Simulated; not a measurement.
# GaBH (doublet): wB97M-V, B2PLYP, RPA-PBE over vertical spin and charge gaps and displaced geometries, cc-pVDZ

How well do these functionals follow the top wave-function level for GaBH (doublet) over vertical spin and charge gaps and displaced geometries?

The runs use an electronic-structure code, Gaussian basis; cc-pVDZ, all electrons in the functionals, frozen cores in the correlation of double hybrids and RPA.

The runs, in order: wB97M-V, B2PLYP, RPA-PBE, at charge 0, doublet; charge 0, quartet; charge 1, singlet; charge 1, triplet; displaced geometry v1; displaced geometry v2 (not every functional at every point).

33 further runs of the same task are left out: 2 for a known fault of the program, 19 that didn't finish, 12 set aside as unsound or not needed.

### 1 What is computed

The geometry is a PBE0/def2-TZVP stationary point (not a proven minimum). No spin-orbit coupling is included. The filled d shell of Ga may be among the frozen orbitals whatever the setting's name suggests; the logs give the count.

3 atoms, charge 0, spin multiplicity 2.

Atoms are counted from 1 here; the program's logs count them from 0.

Bond lengths: B1–Ga2 2.185 Å, B1–H3 1.201 Å. Angles: Ga2–B1–H3 177.0°.

As a file:

```xyz
3
BGaH
B     0.00000   -0.02265    0.32840
Ga    0.00000   -0.00906   -1.85633
H     0.00000    0.03170    1.52793
```

No dispersion term is added; wB97M-V holds VV10 nonlocal correlation.

The geometry shown and the zero of energy belong to the point charge 0, doublet. The yardstick, UCCSDT(Q), and other wave-function levels (R restricted, U unrestricted, valence and pair active spaces) come from earlier runs.

### 2 wB97M-V, charge 0, doublet

Input file in.yaml:

```yaml
crystal:
  periodic: [false, false, false]
  atoms:
    - {symbol: B, position_ang: [0.000000, -0.022646, 0.328403]}
    - {symbol: Ga, position_ang: [0.000000, -0.009056, -1.856331]}
    - {symbol: H, position_ang: [0.000000, 0.031702, 1.527927]}
basis:
  gaussian: {orbitals: cc-pVDZ}
magnetization: {spin_polarized: true, initial_magnetization: 1}
hamiltonian: {xc: {name: wB97M-V}}
output: {orbitals: {seedname: orbitals}}
```

The run is started by

```
$ dft run in.yaml --threads 1 --pin off --events-out ev --progress --plain --max-ram 2393MiB
```

The log of the run, shortened:

```text
Functional definition: wB97M-V
  name "wB97M-V"
  cite "Mardirossian & Head-Gordon, J. Chem. Phys. 144, 214110 (2016) doi:10.1063/1.4952647"
  cite "Becke, J. Chem. Phys. 107, 8554 (1997) doi:10.1063/1.475007"
  cite "Vydrov & Van Voorhis, J. Chem. Phys. 133, 244103 (2010) doi:10.1063/1.3521275"
  # Of w^i u^j: cxij and so on, Table III.
[...]
  gx(w, u) = 1 - cx + cx01*u + cx10*w
  gss(w, u) = css00 + css04*u^4 + css10*w + css20*w^2 + css43*w^4*u^3
  gos(w, u) = cos00 + cos10*w + (cos20 + cos21*u)*w^2 + (cos60 + cos61*u)*w^6
[...]
      + integral(e_c_pw_mod_opposite_spin*gos(b97_w_opposite, b97_u_opposite)) + vv10(b, c)
501 factors; integrals over basis functions are off by at most 6.9e-4 eV
147 factors; integrals over basis functions are off by at most 1.2e-5 eV
[...]
mean field -53062.85242494 eV, -1950.0238593235 hartree, gradient 5.1e-6 eV, S^2 0.752126; 2 other end points of the search recorded, 0 dependent functions left out
reference -53062.85245772 eV, -1950.0238605279 hartree; 19, 18 occupied and 27, 28 virtual orbitals, 501 factors
Total energy: -53062.85245772 eV, -1950.0238605279 hartree
```

It took 40 s on 1 thread of Intel Xeon at 2.50GHz, shared host.

From the report: ⟨S²⟩ of the determinant 0.752 (pure doublet: 0.75).

### 3 wB97M-V, charge 0, quartet

Edit in.yaml of step 2 so:

```diff
@@ -8,4 +8,4 @@
   gaussian: {orbitals: cc-pVDZ}
-magnetization: {spin_polarized: true, initial_magnetization: 1}
+magnetization: {spin_polarized: true, initial_magnetization: 3}
 hamiltonian: {xc: {name: wB97M-V}}
-output: {orbitals: {seedname: orbitals}}
+output: {forces: true, orbitals: {seedname: orbitals}}
```

Same command.

The log of the run, shortened:

```text
Functional definition: wB97M-V
  name "wB97M-V"
  cite "Mardirossian & Head-Gordon, J. Chem. Phys. 144, 214110 (2016) doi:10.1063/1.4952647"
  cite "Becke, J. Chem. Phys. 107, 8554 (1997) doi:10.1063/1.475007"
  cite "Vydrov & Van Voorhis, J. Chem. Phys. 133, 244103 (2010) doi:10.1063/1.3521275"
  # Of w^i u^j: cxij and so on, Table III.
[...]
  gx(w, u) = 1 - cx + cx01*u + cx10*w
  gss(w, u) = css00 + css04*u^4 + css10*w + css20*w^2 + css43*w^4*u^3
  gos(w, u) = cos00 + cos10*w + (cos20 + cos21*u)*w^2 + (cos60 + cos61*u)*w^6
[...]
      + integral(e_c_pw_mod_opposite_spin*gos(b97_w_opposite, b97_u_opposite)) + vv10(b, c)
501 factors; integrals over basis functions are off by at most 6.9e-4 eV
147 factors; integrals over basis functions are off by at most 1.2e-5 eV
[...]
mean field -53061.96632215 eV, -1949.9912956464 hartree, gradient 5.9e-5 eV, S^2 3.756933; 2 other end points of the search recorded, 0 dependent functions left out
[...]
reference -53061.96635343 eV, -1949.9912967958 hartree; 20, 17 occupied and 26, 29 virtual orbitals, 501 factors
Total energy: -53061.96635343 eV, -1949.9912967958 hartree
Atom 0 at     0.000000    -0.022646     0.328403 Å, force    -0.000000     0.048601    -2.315546 eV/Å
Atom 1 at     0.000000    -0.009056    -1.856331 Å, force     0.000000    -0.024487     2.484688 eV/Å
Atom 2 at     0.000000     0.031702     1.527927 Å, force     0.000000    -0.024114    -0.169141 eV/Å
Dipole moment:    -0.000000     0.008284    -0.381406 e Å
```

It took 14 s on 1 thread of Intel Xeon at 2.50GHz, shared host.

From the report: ⟨S²⟩ of the determinant 3.757 (pure quartet: 3.75).

From charge 0, doublet: +0.886 eV.

### 4 wB97M-V, charge 1, singlet

Edit in.yaml of step 3 so:

```diff
@@ -8,4 +8,5 @@
   gaussian: {orbitals: cc-pVDZ}
-magnetization: {spin_polarized: true, initial_magnetization: 3}
+total_charge: 1
+magnetization: {spin_polarized: true, initial_magnetization: 0}
 hamiltonian: {xc: {name: wB97M-V}}
-output: {forces: true, orbitals: {seedname: orbitals}}
+output: {orbitals: {seedname: orbitals}}
```

Same command.

The log of the run, shortened:

```text
Functional definition: wB97M-V
  name "wB97M-V"
  cite "Mardirossian & Head-Gordon, J. Chem. Phys. 144, 214110 (2016) doi:10.1063/1.4952647"
  cite "Becke, J. Chem. Phys. 107, 8554 (1997) doi:10.1063/1.475007"
  cite "Vydrov & Van Voorhis, J. Chem. Phys. 133, 244103 (2010) doi:10.1063/1.3521275"
  # Of w^i u^j: cxij and so on, Table III.
[...]
  gx(w, u) = 1 - cx + cx01*u + cx10*w
  gss(w, u) = css00 + css04*u^4 + css10*w + css20*w^2 + css43*w^4*u^3
  gos(w, u) = cos00 + cos10*w + (cos20 + cos21*u)*w^2 + (cos60 + cos61*u)*w^6
[...]
      + integral(e_c_pw_mod_opposite_spin*gos(b97_w_opposite, b97_u_opposite)) + vv10(b, c)
501 factors; integrals over basis functions are off by at most 6.9e-4 eV
147 factors; integrals over basis functions are off by at most 1.2e-5 eV
[...]
mean field -53055.58558711 eV, -1949.7568079586 hartree, gradient 4.8e-6 eV, S^2 0.000000; 2 other end points of the search recorded, 0 dependent functions left out
reference -53055.58562201 eV, -1949.7568092412 hartree; 18, 18 occupied and 28, 28 virtual orbitals, 501 factors
Total energy: -53055.58562201 eV, -1949.7568092412 hartree
```

Run time: 13 s. Hardware: 1 thread of Intel Xeon at 2.50GHz, shared host.

From the report: ⟨S²⟩ of the determinant 0.000 (pure singlet: 0.00).

From charge 0, doublet: +7.267 eV.

### 5 wB97M-V, charge 1, triplet

Edit in.yaml of step 4 so:

```diff
@@ -9,4 +9,4 @@
 total_charge: 1
-magnetization: {spin_polarized: true, initial_magnetization: 0}
+magnetization: {spin_polarized: true, initial_magnetization: 2}
 hamiltonian: {xc: {name: wB97M-V}}
-output: {orbitals: {seedname: orbitals}}
+output: {forces: true, orbitals: {seedname: orbitals}}
```

The command is unchanged.

The log of the run, shortened:

```text
Functional definition: wB97M-V
  name "wB97M-V"
  cite "Mardirossian & Head-Gordon, J. Chem. Phys. 144, 214110 (2016) doi:10.1063/1.4952647"
  cite "Becke, J. Chem. Phys. 107, 8554 (1997) doi:10.1063/1.475007"
  cite "Vydrov & Van Voorhis, J. Chem. Phys. 133, 244103 (2010) doi:10.1063/1.3521275"
  # Of w^i u^j: cxij and so on, Table III.
[...]
  gx(w, u) = 1 - cx + cx01*u + cx10*w
  gss(w, u) = css00 + css04*u^4 + css10*w + css20*w^2 + css43*w^4*u^3
  gos(w, u) = cos00 + cos10*w + (cos20 + cos21*u)*w^2 + (cos60 + cos61*u)*w^6
[...]
      + integral(e_c_pw_mod_opposite_spin*gos(b97_w_opposite, b97_u_opposite)) + vv10(b, c)
501 factors; integrals over basis functions are off by at most 6.9e-4 eV
147 factors; integrals over basis functions are off by at most 1.2e-5 eV
[...]
mean field -53054.71659801 eV, -1949.7248731984 hartree, gradient 1.8e-10 eV, S^2 2.007823; 2 other end points of the search recorded, 0 dependent functions left out
[...]
reference -53054.71663283 eV, -1949.7248744778 hartree; 19, 17 occupied and 27, 29 virtual orbitals, 501 factors
Total energy: -53054.71663283 eV, -1949.7248744778 hartree
Atom 0 at     0.000000    -0.022646     0.328403 Å, force    -0.000000     0.024239    -0.586397 eV/Å
Atom 1 at     0.000000    -0.009056    -1.856331 Å, force     0.000000    -0.008360     0.801122 eV/Å
Atom 2 at     0.000000     0.031702     1.527927 Å, force     0.000000    -0.015879    -0.214725 eV/Å
Dipole moment:    -0.000000     0.005874     0.255623 e Å
```

Wall time 1.7 min (1 thread of Intel Xeon at 2.50GHz, shared host).

From the report: ⟨S²⟩ of the determinant 2.008 (pure triplet: 2.00).

From charge 0, doublet: +8.136 eV.

### 6 wB97M-V, displaced geometry v1

Input file in.yaml:

```yaml
crystal:
  periodic: [false, false, false]
  atoms:
    - {symbol: B, position_ang: [-0.015433, -0.031654, 0.350043]}
    - {symbol: Ga, position_ang: [-0.016266, -0.034207, -1.845844]}
    - {symbol: H, position_ang: [0.031698, 0.065861, 1.495801]}
basis:
  gaussian: {orbitals: cc-pVDZ}
magnetization: {spin_polarized: true, initial_magnetization: 1}
hamiltonian: {xc: {name: wB97M-V}}
output: {orbitals: {seedname: orbitals}}
```

Launched as before.

The log of the run, shortened:

```text
Functional definition: wB97M-V
  name "wB97M-V"
  cite "Mardirossian & Head-Gordon, J. Chem. Phys. 144, 214110 (2016) doi:10.1063/1.4952647"
  cite "Becke, J. Chem. Phys. 107, 8554 (1997) doi:10.1063/1.475007"
  cite "Vydrov & Van Voorhis, J. Chem. Phys. 133, 244103 (2010) doi:10.1063/1.3521275"
  # Of w^i u^j: cxij and so on, Table III.
[...]
  gx(w, u) = 1 - cx + cx01*u + cx10*w
  gss(w, u) = css00 + css04*u^4 + css10*w + css20*w^2 + css43*w^4*u^3
  gos(w, u) = cos00 + cos10*w + (cos20 + cos21*u)*w^2 + (cos60 + cos61*u)*w^6
[...]
      + integral(e_c_pw_mod_opposite_spin*gos(b97_w_opposite, b97_u_opposite)) + vv10(b, c)
501 factors; integrals over basis functions are off by at most 6.7e-4 eV
147 factors; integrals over basis functions are off by at most 1.2e-5 eV
[...]
mean field -53062.81012560 eV, -1950.0223048514 hartree, gradient 1.8e-6 eV, S^2 0.752421; 3 other end points of the search recorded, 0 dependent functions left out
reference -53062.81015832 eV, -1950.0223060537 hartree; 19, 18 occupied and 27, 28 virtual orbitals, 501 factors
Total energy: -53062.81015832 eV, -1950.0223060537 hartree
```

Wall time 88 s (1 thread of Intel Xeon at 2.50GHz, shared host).

From the report: ⟨S²⟩ of the determinant 0.752 (pure doublet: 0.75).

From charge 0, doublet: +0.042 eV.

### 7 wB97M-V, displaced geometry v2

Input file in.yaml:

```yaml
crystal:
  periodic: [false, false, false]
  atoms:
    - {symbol: B, position_ang: [0.084376, -0.017421, 0.323401]}
    - {symbol: Ga, position_ang: [-0.080498, 0.004543, -1.849739]}
    - {symbol: H, position_ang: [-0.003878, 0.012877, 1.526338]}
basis:
  gaussian: {orbitals: cc-pVDZ}
magnetization: {spin_polarized: true, initial_magnetization: 1}
hamiltonian: {xc: {name: wB97M-V}}
output: {orbitals: {seedname: orbitals}}
```

Same command.

The log of the run, shortened:

```text
Functional definition: wB97M-V
  name "wB97M-V"
  cite "Mardirossian & Head-Gordon, J. Chem. Phys. 144, 214110 (2016) doi:10.1063/1.4952647"
  cite "Becke, J. Chem. Phys. 107, 8554 (1997) doi:10.1063/1.475007"
  cite "Vydrov & Van Voorhis, J. Chem. Phys. 133, 244103 (2010) doi:10.1063/1.3521275"
  # Of w^i u^j: cxij and so on, Table III.
[...]
  gx(w, u) = 1 - cx + cx01*u + cx10*w
  gss(w, u) = css00 + css04*u^4 + css10*w + css20*w^2 + css43*w^4*u^3
  gos(w, u) = cos00 + cos10*w + (cos20 + cos21*u)*w^2 + (cos60 + cos61*u)*w^6
[...]
      + integral(e_c_pw_mod_opposite_spin*gos(b97_w_opposite, b97_u_opposite)) + vv10(b, c)
501 factors; integrals over basis functions are off by at most 6.7e-4 eV
147 factors; integrals over basis functions are off by at most 1.2e-5 eV
[...]
mean field -53062.84963626 eV, -1950.0237568413 hartree, gradient 1.9e-6 eV, S^2 0.753116; 3 other end points of the search recorded, 0 dependent functions left out
reference -53062.84966904 eV, -1950.0237580460 hartree; 19, 18 occupied and 27, 28 virtual orbitals, 501 factors
Total energy: -53062.84966904 eV, -1950.0237580460 hartree
```

Run time: 71 s. Hardware: 1 thread of Intel Xeon at 2.50GHz, shared host.

From the report: ⟨S²⟩ of the determinant 0.753 (pure doublet: 0.75).

From charge 0, doublet: +0.003 eV.

### 8 B2PLYP, charge 0, doublet

Input file in.yaml:

```yaml
crystal:
  periodic: [false, false, false]
  atoms:
    - {symbol: B, position_ang: [0.000000, -0.022646, 0.328403]}
    - {symbol: Ga, position_ang: [0.000000, -0.009056, -1.856331]}
    - {symbol: H, position_ang: [0.000000, 0.031702, 1.527927]}
basis:
  gaussian: {orbitals: cc-pVDZ}
magnetization: {spin_polarized: true, initial_magnetization: 1}
hamiltonian: {xc: {name: B2PLYP}}
correlation: {electrons: outside_noble_gas}
```

The command is unchanged.

The log of the run, shortened:

```text
Functional definition: B2PLYP
  name "B2PLYP"
  cite "Grimme, J. Chem. Phys. 124, 034108 (2006) doi:10.1063/1.2148954"
  cite "Becke, Phys. Rev. A 38, 3098 (1988) doi:10.1103/PhysRevA.38.3098"
  cite "Lee, Yang & Parr, Phys. Rev. B 37, 785 (1988) doi:10.1103/PhysRevB.37.785"
[...]
501 factors; integrals over basis functions are off by at most 6.9e-4 eV
[...]
mean field -53052.95716147 eV, -1949.6602150982 hartree, gradient 5.0e-11 eV, S^2 0.756095; 6 other end points of the search recorded, 0 dependent functions left out
15 core orbitals not correlated: weight in the atoms' cores, before any rotation towards them, 0.998 or more for the frozen orbitals, at most 0.001 for the correlated occupied ones
reference -53052.95728387 eV, -1949.6602195963 hartree; 4, 3 occupied and 27, 28 virtual orbitals, 501 factors
second order -3.54032797 eV of doubles, -0.00000000 eV of singles
Total energy: -53053.91317242 eV, -1949.6953478527 hartree
```

Run time: 23 s. Hardware: 1 thread of Intel Xeon at 2.50GHz, shared host.

From the report: ⟨S²⟩ of the determinant 0.756 (pure doublet: 0.75).

### 9 B2PLYP, charge 0, quartet

Edit in.yaml of step 8 so:

```diff
@@ -8,3 +8,3 @@
   gaussian: {orbitals: cc-pVDZ}
-magnetization: {spin_polarized: true, initial_magnetization: 1}
+magnetization: {spin_polarized: true, initial_magnetization: 3}
 hamiltonian: {xc: {name: B2PLYP}}
```

Same command.

The log of the run, shortened:

```text
Functional definition: B2PLYP
  name "B2PLYP"
  cite "Grimme, J. Chem. Phys. 124, 034108 (2006) doi:10.1063/1.2148954"
  cite "Becke, Phys. Rev. A 38, 3098 (1988) doi:10.1103/PhysRevA.38.3098"
  cite "Lee, Yang & Parr, Phys. Rev. B 37, 785 (1988) doi:10.1103/PhysRevB.37.785"
[...]
501 factors; integrals over basis functions are off by at most 6.9e-4 eV
[...]
mean field -53052.18540745 eV, -1949.6318536608 hartree, gradient 2.7e-6 eV, S^2 3.763972; 2 other end points of the search recorded, 0 dependent functions left out
15 core orbitals not correlated: weight in the atoms' cores, before any rotation towards them, 0.998 or more for the frozen orbitals, at most 0.001 for the correlated occupied ones
reference -53052.18552405 eV, -1949.6318579458 hartree; 5, 2 occupied and 26, 29 virtual orbitals, 501 factors
second order -3.72590919 eV of doubles, -0.00000000 eV of singles
Total energy: -53053.19151953 eV, -1949.6688275978 hartree
```

Run time: 6 s. Hardware: 1 thread of Intel Xeon at 2.50GHz, shared host.

From the report: ⟨S²⟩ of the determinant 3.764 (pure quartet: 3.75).

From charge 0, doublet: +0.722 eV.

### 10 B2PLYP, charge 1, singlet

Edit in.yaml of step 9 so:

```diff
@@ -8,3 +8,4 @@
   gaussian: {orbitals: cc-pVDZ}
-magnetization: {spin_polarized: true, initial_magnetization: 3}
+total_charge: 1
+magnetization: {spin_polarized: true, initial_magnetization: 0}
 hamiltonian: {xc: {name: B2PLYP}}
```

Launched as before.

The log of the run, shortened:

```text
Functional definition: B2PLYP
  name "B2PLYP"
  cite "Grimme, J. Chem. Phys. 124, 034108 (2006) doi:10.1063/1.2148954"
  cite "Becke, Phys. Rev. A 38, 3098 (1988) doi:10.1103/PhysRevA.38.3098"
  cite "Lee, Yang & Parr, Phys. Rev. B 37, 785 (1988) doi:10.1103/PhysRevB.37.785"
[...]
501 factors; integrals over basis functions are off by at most 6.9e-4 eV
[...]
mean field -53045.81478047 eV, -1949.3977374375 hartree, gradient 2.0e-9 eV, S^2 0.284344; 7 other end points of the search recorded, 0 dependent functions left out
15 core orbitals not correlated: weight in the atoms' cores, before any rotation towards them, 0.998 or more for the frozen orbitals, at most 0.001 for the correlated occupied ones
reference -53045.81490129 eV, -1949.3977418778 hartree; 3, 3 occupied and 28, 28 virtual orbitals, 501 factors
second order -2.88757440 eV of doubles, -0.00000000 eV of singles
Total energy: -53046.59454638 eV, -1949.4263933063 hartree
```

Wall time 37 s (1 thread of Intel Xeon at 2.50GHz, shared host).

From the report: ⟨S²⟩ of the determinant 0.284 (pure singlet: 0.00).

From charge 0, doublet: +7.319 eV.

### 11 B2PLYP, charge 1, triplet

Edit in.yaml of step 10 so:

```diff
@@ -9,3 +9,3 @@
 total_charge: 1
-magnetization: {spin_polarized: true, initial_magnetization: 0}
+magnetization: {spin_polarized: true, initial_magnetization: 2}
 hamiltonian: {xc: {name: B2PLYP}}
```

The command is unchanged.

The log of the run, shortened:

```text
Functional definition: B2PLYP
  name "B2PLYP"
  cite "Grimme, J. Chem. Phys. 124, 034108 (2006) doi:10.1063/1.2148954"
  cite "Becke, Phys. Rev. A 38, 3098 (1988) doi:10.1103/PhysRevA.38.3098"
  cite "Lee, Yang & Parr, Phys. Rev. B 37, 785 (1988) doi:10.1103/PhysRevB.37.785"
[...]
501 factors; integrals over basis functions are off by at most 6.9e-4 eV
[...]
mean field -53045.21257579 eV, -1949.3756068239 hartree, gradient 7.6e-7 eV, S^2 2.016106; 3 other end points of the search recorded, 0 dependent functions left out
15 core orbitals not correlated: weight in the atoms' cores, before any rotation towards them, 0.998 or more for the frozen orbitals, at most 0.001 for the correlated occupied ones
reference -53045.21269629 eV, -1949.3756112521 hartree; 4, 2 occupied and 27, 29 virtual orbitals, 501 factors
second order -2.70757546 eV of doubles, -0.00000000 eV of singles
Total energy: -53045.94374167 eV, -1949.4024766741 hartree
```

Run time: 31 s. Hardware: 1 thread of Intel Xeon at 2.50GHz, shared host.

From the report: ⟨S²⟩ of the determinant 2.016 (pure triplet: 2.00).

From charge 0, doublet: +7.969 eV.

### 12 B2PLYP, displaced geometry v1

Input file in.yaml:

```yaml
crystal:
  periodic: [false, false, false]
  atoms:
    - {symbol: B, position_ang: [-0.015433, -0.031654, 0.350043]}
    - {symbol: Ga, position_ang: [-0.016266, -0.034207, -1.845844]}
    - {symbol: H, position_ang: [0.031698, 0.065861, 1.495801]}
basis:
  gaussian: {orbitals: cc-pVDZ}
magnetization: {spin_polarized: true, initial_magnetization: 1}
hamiltonian: {xc: {name: B2PLYP}}
correlation: {electrons: outside_noble_gas}
```

Launched as before.

The log of the run, shortened:

```text
Functional definition: B2PLYP
  name "B2PLYP"
  cite "Grimme, J. Chem. Phys. 124, 034108 (2006) doi:10.1063/1.2148954"
  cite "Becke, Phys. Rev. A 38, 3098 (1988) doi:10.1103/PhysRevA.38.3098"
  cite "Lee, Yang & Parr, Phys. Rev. B 37, 785 (1988) doi:10.1103/PhysRevB.37.785"
[...]
501 factors; integrals over basis functions are off by at most 6.7e-4 eV
[...]
mean field -53052.91976568 eV, -1949.6588408283 hartree, gradient 1.7e-6 eV, S^2 0.756714; 7 other end points of the search recorded, 0 dependent functions left out
15 core orbitals not correlated: weight in the atoms' cores, before any rotation towards them, 0.998 or more for the frozen orbitals, at most 0.000 for the correlated occupied ones
reference -53052.91988773 eV, -1949.6588453134 hartree; 4, 3 occupied and 27, 28 virtual orbitals, 501 factors
second order -3.52213989 eV of doubles, -0.00000000 eV of singles
Total energy: -53053.87086550 eV, -1949.6937931019 hartree
```

Run time: 24 s. Hardware: 1 thread of Intel Xeon at 2.50GHz, shared host.

From the report: ⟨S²⟩ of the determinant 0.757 (pure doublet: 0.75).

From charge 0, doublet: +0.042 eV.

### 13 B2PLYP, displaced geometry v2

Input file in.yaml:

```yaml
crystal:
  periodic: [false, false, false]
  atoms:
    - {symbol: B, position_ang: [0.084376, -0.017421, 0.323401]}
    - {symbol: Ga, position_ang: [-0.080498, 0.004543, -1.849739]}
    - {symbol: H, position_ang: [-0.003878, 0.012877, 1.526338]}
basis:
  gaussian: {orbitals: cc-pVDZ}
magnetization: {spin_polarized: true, initial_magnetization: 1}
hamiltonian: {xc: {name: B2PLYP}}
correlation: {electrons: outside_noble_gas}
```

Launched as before.

The log of the run, shortened:

```text
Functional definition: B2PLYP
  name "B2PLYP"
  cite "Grimme, J. Chem. Phys. 124, 034108 (2006) doi:10.1063/1.2148954"
  cite "Becke, Phys. Rev. A 38, 3098 (1988) doi:10.1103/PhysRevA.38.3098"
  cite "Lee, Yang & Parr, Phys. Rev. B 37, 785 (1988) doi:10.1103/PhysRevB.37.785"
[...]
501 factors; integrals over basis functions are off by at most 6.7e-4 eV
[...]
mean field -53052.95453578 eV, -1949.6601186059 hartree, gradient 6.2e-10 eV, S^2 0.758451; 7 other end points of the search recorded, 0 dependent functions left out
15 core orbitals not correlated: weight in the atoms' cores, before any rotation towards them, 0.998 or more for the frozen orbitals, at most 0.001 for the correlated occupied ones
reference -53052.95465732 eV, -1949.6601230722 hartree; 4, 3 occupied and 27, 28 virtual orbitals, 501 factors
second order -3.53825727 eV of doubles, -0.00000000 eV of singles
Total energy: -53053.90998678 eV, -1949.6952307824 hartree
```

Wall time 34 s (1 thread of Intel Xeon at 2.50GHz, shared host).

From the report: ⟨S²⟩ of the determinant 0.758 (pure doublet: 0.75).

From charge 0, doublet: +0.003 eV.

(Continued in part 2 of 2.)
